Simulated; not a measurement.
**C₄H₁₄NSbSi: one molecule under many settings**

How do the results and run time of C₄H₁₄NSbSi respond when the settings are drawn wide?

Computed with an electronic-structure code, Gaussian basis. Level: the settings change from run to run.

1 further run of the same task is left out (for a known fault of the program).

**1. The relaxed structure**

An earlier PBE0-D4 in a triple-zeta def2 set relaxation fixed the geometry. Sb takes a core potential in def2 sets; no spin-orbit term is included.

SMILES `C[CH2][Sb]([SiH3])[N](C)C`, 21 atoms, charge 0, spin multiplicity 1.

Atoms are counted from 1 here; the program's logs count them from 0.

Bond lengths: C1–C2 1.519 Å, C1–H8 1.093 Å, C1–H9 1.094 Å, C1–H10 1.094 Å, C2–Sb3 2.172 Å, C2–H11 1.092 Å, C2–H12 1.092 Å, Sb3–Si4 2.581 Å, Sb3–N5 2.075 Å, Si4–H13 1.490 Å, Si4–H14 1.488 Å, Si4–H15 1.489 Å, N5–C6 1.447 Å, N5–C7 1.446 Å, C6–H16 1.097 Å, C6–H17 1.104 Å, C6–H18 1.093 Å, C7–H19 1.092 Å and more. Angles: C2–C1–H8 111.8°, C2–C1–H9 111.1°, C2–C1–H10 111.9°, H8–C1–H9 107.2°, H8–C1–H10 107.4°, H9–C1–H10 107.2°, C1–C2–Sb3 112.8°, C1–C2–H11 110.8°, C1–C2–H12 112.0°, Sb3–C2–H11 106.9°, Sb3–C2–H12 105.9°, H11–C2–H12 108.1°, C2–Sb3–Si4 91.9°, C2–Sb3–N5 94.0°, Si4–Sb3–N5 91.3°, Sb3–Si4–H13 110.8°, Sb3–Si4–H14 110.7°, Sb3–Si4–H15 109.9° and more.

**2. wB97X-V/x2c-TZVPPall**

in.yaml reads:

```yaml
crystal:
  periodic: [false, false, false]
  atoms:
    - {symbol: C, position_ang: [1.251605, -1.398387, -2.381835]}
    - {symbol: C, position_ang: [1.339691, -0.653875, -1.061226]}
    - {symbol: Sb, position_ang: [-0.243916, 0.811492, -0.814431]}
    - {symbol: Si, position_ang: [-2.058661, -1.023281, -0.803076]}
    - {symbol: N, position_ang: [-0.142955, 0.788711, 1.258137]}
    - {symbol: C, position_ang: [-1.229394, 1.509939, 1.884413]}
    - {symbol: C, position_ang: [1.132663, 1.241545, 1.767505]}
    - {symbol: H, position_ang: [0.336128, -1.991773, -2.452623]}
    - {symbol: H, position_ang: [2.093375, -2.086325, -2.503268]}
    - {symbol: H, position_ang: [1.265978, -0.716907, -3.236936]}
    - {symbol: H, position_ang: [2.286686, -0.115231, -0.982582]}
    - {symbol: H, position_ang: [1.260061, -1.328300, -0.205844]}
    - {symbol: H, position_ang: [-2.493293, -1.346461, -2.190963]}
    - {symbol: H, position_ang: [-3.257507, -0.571828, -0.045275]}
    - {symbol: H, position_ang: [-1.524190, -2.260189, -0.170075]}
    - {symbol: H, position_ang: [-1.213052, 1.327412, 2.966260]}
    - {symbol: H, position_ang: [-1.186041, 2.603563, 1.738360]}
    - {symbol: H, position_ang: [-2.193683, 1.157967, 1.508646]}
    - {symbol: H, position_ang: [1.951930, 0.670375, 1.324787]}
    - {symbol: H, position_ang: [1.170193, 1.077239, 2.851846]}
    - {symbol: H, position_ang: [1.329882, 2.315017, 1.595184]}
basis:
  gaussian: {orbitals: x2c-TZVPPall}
hamiltonian: {xc: {name: wB97X-V}}
```

Started as:

```bash
$ dft run in.yaml --threads 4 --pin off --events-out ev --progress --plain --max-ram 63488MiB --backend cuda --devices 0, --max-vram 37GiB
```

Log:

```text
Functional definition: wB97X-V
  name "wB97X-V"
  cite "Mardirossian & Head-Gordon, Phys. Chem. Chem. Phys. 16, 9904 (2014) doi:10.1039/C3CP54374A"
  cite "Becke, J. Chem. Phys. 107, 8554 (1997) doi:10.1063/1.475007"
  cite "Vydrov & Van Voorhis, J. Chem. Phys. 133, 244103 (2010) doi:10.1063/1.3521275"
  parameter omega = 0.3/bohr
  parameter cx = 0.167
  parameter cx1 = 0.603
  parameter cx2 = 1.194
  parameter css0 = 0.556
  parameter css1 = -0.257
  parameter cos0 = 1.219
  parameter cos1 = -1.850
  parameter b = 6.0
  parameter c = 0.01
  exchange = spin_sum(e_x_unif_sr(omega)*poly(b97_u_x, 1 - cx, cx1, cx2)) + cx*exact_x_sr(omega) + exact_x_lr(omega)
  correlation = spin_sum(e_c_pw_same_spin*poly(b97_u_same, css0, css1))
      + integral(e_c_pw_opposite_spin*poly(b97_u_opposite, cos0, cos1)) + vv10(b, c)
2572 factors; their error is unknown
613 factors; integrals over basis functions are off by at most 1.0e-5 eV
mean field evaluation 1: about -190100.4961 eV, gradient 6.0e1 eV
mean field evaluation 2: about -190101.3509 eV, gradient 5.9e1 eV
mean field evaluation 4: about -190108.7080 eV, gradient 3.5e0 eV
mean field evaluation 8: about -190108.7523 eV, gradient 7.6e-2 eV
mean field evaluation 16: about -190109.0141 eV, gradient 1.7e-4 eV
mean field -190109.01406525 eV, -6986.3774063801 hartree, gradient 7.8e-5 eV, S^2 0.000000; 0 other end points of the search recorded, 0 dependent functions left out
reference -190109.01406247 eV, -6986.3774062779 hartree; 55, 55 occupied and 398, 398 virtual orbitals, 2572 factors
Total energy: -190109.01406247 eV, -6986.3774062779 hartree
Relativity: scalar
```

It took 3.4 s on 1 × H100 (card shared with other runs) with 4 threads of AMD EPYC 7R13, shared host; peak host memory 1.1 GiB.

**3. SVWN5/STO-3G**

in.yaml: that of step 2 with these lines changed.

```diff
@@ -25,3 +25,3 @@
 basis:
-  gaussian: {orbitals: x2c-TZVPPall}
-hamiltonian: {xc: {name: wB97X-V}}
+  gaussian: {orbitals: STO-3G}
+hamiltonian: {xc: {name: SVWN5}}
```

Started as:

```bash
$ dft run in.yaml --threads 4 --pin off --events-out ev --progress --plain --max-ram 63488MiB --backend cpu
```

Log:

```text
Functional definition: SVWN5
  name "SVWN5"
  cite "Dirac, Proc. Camb. Phil. Soc. 26, 376 (1930) doi:10.1017/S0305004100016108"
  cite "Slater, Phys. Rev. 81, 385 (1951) doi:10.1103/PhysRev.81.385"
  cite "Vosko, Wilk & Nusair, Can. J. Phys. 58, 1200 (1980) doi:10.1139/p80-159"
  exchange = slater_x
  correlation = vwn5_c
931 factors; integrals over basis functions are off by at most 4.5e-5 eV
mean field evaluation 1: about -183499.4899 eV, gradient 2.0e1 eV
mean field evaluation 2: about -183496.1190 eV, gradient 3.7e1 eV
mean field evaluation 4: about -183500.8784 eV, gradient 2.1e0 eV
mean field evaluation 8: about -183500.6767 eV, gradient 4.6e-2 eV
mean field evaluation 16: about -183500.6767 eV, gradient 3.4e-5 eV
mean field -183500.67671554 eV, -6743.5254880700 hartree, gradient 3.4e-5 eV, S^2 0.000000; 0 other end points of the search recorded, 0 dependent functions left out
reference -183500.67674724 eV, -6743.5254892349 hartree; 55, 55 occupied and 20, 20 virtual orbitals, 931 factors
Total energy: -183500.67674724 eV, -6743.5254892349 hartree
```

Run time: 0.7 s. Hardware: 4 threads of AMD EPYC 7R13, shared host.

**4. PBEsol/def2-TZVP**

Options: atoms shaken by 0.08 Å.

in.yaml reads:

```yaml
crystal:
  periodic: [false, false, false]
  atoms:
    - {symbol: C, position_ang: [1.193253, -1.400243, -2.552271]}
    - {symbol: C, position_ang: [1.378717, -0.662924, -0.995063]}
    - {symbol: Sb, position_ang: [-0.253580, 0.912312, -0.758421]}
    - {symbol: Si, position_ang: [-2.016370, -1.070815, -0.825860]}
    - {symbol: N, position_ang: [-0.158217, 0.771194, 1.333057]}
    - {symbol: C, position_ang: [-1.104457, 1.601245, 2.090883]}
    - {symbol: C, position_ang: [1.140780, 1.237421, 1.808573]}
    - {symbol: H, position_ang: [0.254407, -2.017640, -2.514628]}
    - {symbol: H, position_ang: [2.098671, -2.006150, -2.443369]}
    - {symbol: H, position_ang: [1.297702, -0.715809, -3.243133]}
    - {symbol: H, position_ang: [2.275922, -0.165661, -1.012619]}
    - {symbol: H, position_ang: [1.151877, -1.296933, -0.073838]}
    - {symbol: H, position_ang: [-2.462163, -1.405779, -2.176214]}
    - {symbol: H, position_ang: [-3.262484, -0.520004, -0.224629]}
    - {symbol: H, position_ang: [-1.487680, -2.268969, -0.201513]}
    - {symbol: H, position_ang: [-1.155470, 1.371199, 3.057174]}
    - {symbol: H, position_ang: [-1.193214, 2.549134, 1.790412]}
    - {symbol: H, position_ang: [-2.280620, 1.155749, 1.561747]}
    - {symbol: H, position_ang: [1.879277, 0.673538, 1.303311]}
    - {symbol: H, position_ang: [1.107768, 1.036302, 2.855862]}
    - {symbol: H, position_ang: [1.391739, 2.403388, 1.688328]}
basis:
  gaussian: {orbitals: def2-TZVP}
hamiltonian: {xc: {name: PBEsol}}
output: {forces: true}
```

Started as:

```bash
$ dft run in.yaml --threads 4 --pin off --events-out ev --progress --plain --max-ram 63488MiB --backend cuda --devices 0, --max-vram 37GiB
```

Log:

```text
Functional definition: PBEsol
  name "PBEsol"
  cite "Perdew et al., Phys. Rev. Lett. 100, 136406 (2008) doi:10.1103/PhysRevLett.100.136406"
  cite "Perdew, Burke & Ernzerhof, Phys. Rev. Lett. 77, 3865 (1996) doi:10.1103/PhysRevLett.77.3865"
  parent pbesol
  exchange = pbesol_x
  correlation = pbesol_c
2126 factors; their error is unknown
mean field evaluation 1: about -20194.0985 eV, gradient 1.1e2 eV
mean field evaluation 2: about -20035.2624 eV, gradient 2.4e2 eV
mean field evaluation 4: about -20220.2455 eV, gradient 2.8e1 eV
mean field evaluation 8: about -20221.8995 eV, gradient 4.3e-1 eV
mean field evaluation 16: about -20221.8430 eV, gradient 2.2e-2 eV
mean field -20221.84295659 eV, -743.1390217971 hartree, gradient 2.1e-5 eV, S^2 0.000000; 0 other end points of the search recorded, 0 dependent functions left out
the calculation of the forces begins
reference -20221.84301605 eV, -743.1390239823 hartree; 41, 41 occupied and 285, 285 virtual orbitals, 2126 factors
Total energy: -20221.84301605 eV, -743.1390239823 hartree
Atom 0 at     1.193253    -1.400243    -2.552271 Å, force    -0.238179    -3.176831     7.844801 eV/Å
Atom 1 at     1.378717    -0.662924    -0.995063 Å, force    -4.353499    -1.395153    -1.646796 eV/Å
Atom 2 at    -0.253580     0.912312    -0.758421 Å, force     0.171819    -1.035330    -0.105865 eV/Å
Atom 3 at    -2.016370    -1.070815    -0.825860 Å, force     0.111182     1.545168    -0.036337 eV/Å
Atom 4 at    -0.158217     0.771194     1.333057 Å, force     0.398713     1.252840     0.772601 eV/Å
Atom 5 at    -1.104457     1.601245     2.090883 Å, force    -4.030382    -5.429832    -6.468213 eV/Å
Atom 6 at     1.140780     1.237421     1.808573 Å, force    -0.669654     1.939572    -0.824930 eV/Å
Atom 7 at     0.254407    -2.017640    -2.514628 Å, force     0.739023     0.509000    -0.442141 eV/Å
Atom 8 at     2.098671    -2.006150    -2.443369 Å, force    -0.066230    -0.589996    -0.757134 eV/Å
Atom 9 at     1.297702    -0.715809    -3.243133 Å, force     0.209038     3.723923    -3.942976 eV/Å
Atom 10 at     2.275922    -0.165661    -1.012619 Å, force     2.595848     1.200540     0.276363 eV/Å
Atom 11 at     1.151877    -1.296933    -0.073838 Å, force     0.571869     0.312643    -1.222769 eV/Å
Atom 12 at    -2.462163    -1.405779    -2.176214 Å, force    -0.018929    -0.188275    -0.781492 eV/Å
Atom 13 at    -3.262484    -0.520004    -0.224629 Å, force    -0.143975    -0.136491     0.383744 eV/Å
Atom 14 at    -1.487680    -2.268969    -0.201513 Å, force     0.250330    -0.691564     0.527579 eV/Å
Atom 15 at    -1.155470     1.371199     3.057174 Å, force     0.064961    -0.810634     4.454725 eV/Å
Atom 16 at    -1.193214     2.549134     1.790412 Å, force     0.196056     4.487650    -0.752460 eV/Å
Atom 17 at    -2.280620     1.155749     1.561747 Å, force     2.676128     1.151799     1.772551 eV/Å
Atom 18 at     1.879277     0.673538     1.303311 Å, force     1.491989    -0.719620    -0.415187 eV/Å
Atom 19 at     1.107768     1.036302     2.855862 Å, force     0.572720    -0.203908     1.343071 eV/Å
Atom 20 at     1.391739     2.403388     1.688328 Å, force    -0.528827    -1.745502     0.020864 eV/Å
Dipole moment:     0.254001     0.057997    -0.019591 e Å
```

Run time: 1.7 s. Hardware: 1 × H100 (card shared with other runs) with 4 threads of AMD EPYC 7R13, shared host; peak host memory 0.87 GiB.

Largest force 9.358 eV/Å, dipole 1.25 D.

**5. PBE0-DH/def2-TZVPP**

in.yaml reads:

```yaml
crystal:
  periodic: [false, false, false]
  atoms:
    - {symbol: C, position_ang: [1.251605, -1.398387, -2.381835]}
    - {symbol: C, position_ang: [1.339691, -0.653875, -1.061226]}
    - {symbol: Sb, position_ang: [-0.243916, 0.811492, -0.814431]}
    - {symbol: Si, position_ang: [-2.058661, -1.023281, -0.803076]}
    - {symbol: N, position_ang: [-0.142955, 0.788711, 1.258137]}
    - {symbol: C, position_ang: [-1.229394, 1.509939, 1.884413]}
    - {symbol: C, position_ang: [1.132663, 1.241545, 1.767505]}
    - {symbol: H, position_ang: [0.336128, -1.991773, -2.452623]}
    - {symbol: H, position_ang: [2.093375, -2.086325, -2.503268]}
    - {symbol: H, position_ang: [1.265978, -0.716907, -3.236936]}
    - {symbol: H, position_ang: [2.286686, -0.115231, -0.982582]}
    - {symbol: H, position_ang: [1.260061, -1.328300, -0.205844]}
    - {symbol: H, position_ang: [-2.493293, -1.346461, -2.190963]}
    - {symbol: H, position_ang: [-3.257507, -0.571828, -0.045275]}
    - {symbol: H, position_ang: [-1.524190, -2.260189, -0.170075]}
    - {symbol: H, position_ang: [-1.213052, 1.327412, 2.966260]}
    - {symbol: H, position_ang: [-1.186041, 2.603563, 1.738360]}
    - {symbol: H, position_ang: [-2.193683, 1.157967, 1.508646]}
    - {symbol: H, position_ang: [1.951930, 0.670375, 1.324787]}
    - {symbol: H, position_ang: [1.170193, 1.077239, 2.851846]}
    - {symbol: H, position_ang: [1.329882, 2.315017, 1.595184]}
basis:
  gaussian: {orbitals: def2-TZVPP}
hamiltonian: {xc: {name: PBE0-DH}}
```

The command is unchanged.

Log, shortened:

```text
Functional definition: PBE0-DH
  name "PBE0-DH"
  cite "Brémond & Adamo, J. Chem. Phys. 135, 024106 (2011) doi:10.1063/1.3604569"
  cite "Perdew, Burke & Ernzerhof, Phys. Rev. Lett. 77, 3865 (1996) doi:10.1103/PhysRevLett.77.3865"
[...]
2714 factors; integrals over basis functions are off by at most 1.1e-3 eV
[...]
mean field -20265.71807232 eV, -744.7514025608 hartree, gradient 4.5e-6 eV, S^2 0.000000; 0 other end points of the search recorded, 0 dependent functions left out
14 core orbitals not correlated: weight in the atoms' cores, before any rotation towards them, 1.000 or more for the frozen orbitals, at most 0.000 for the correlated occupied ones
reference -20265.71810279 eV, -744.7514036806 hartree; 27, 27 occupied and 402, 402 virtual orbitals, 2714 factors
second order -47.07578656 eV of doubles, -0.00000000 eV of singles
Total energy: -20271.60257611 eV, -744.9676540865 hartree
```

It took 2.8 s on 1 × H100 (card shared with other runs) with 4 threads of AMD EPYC 7R13, shared host; peak host memory 2.2 GiB.

(Continued in part 2 of 2.)
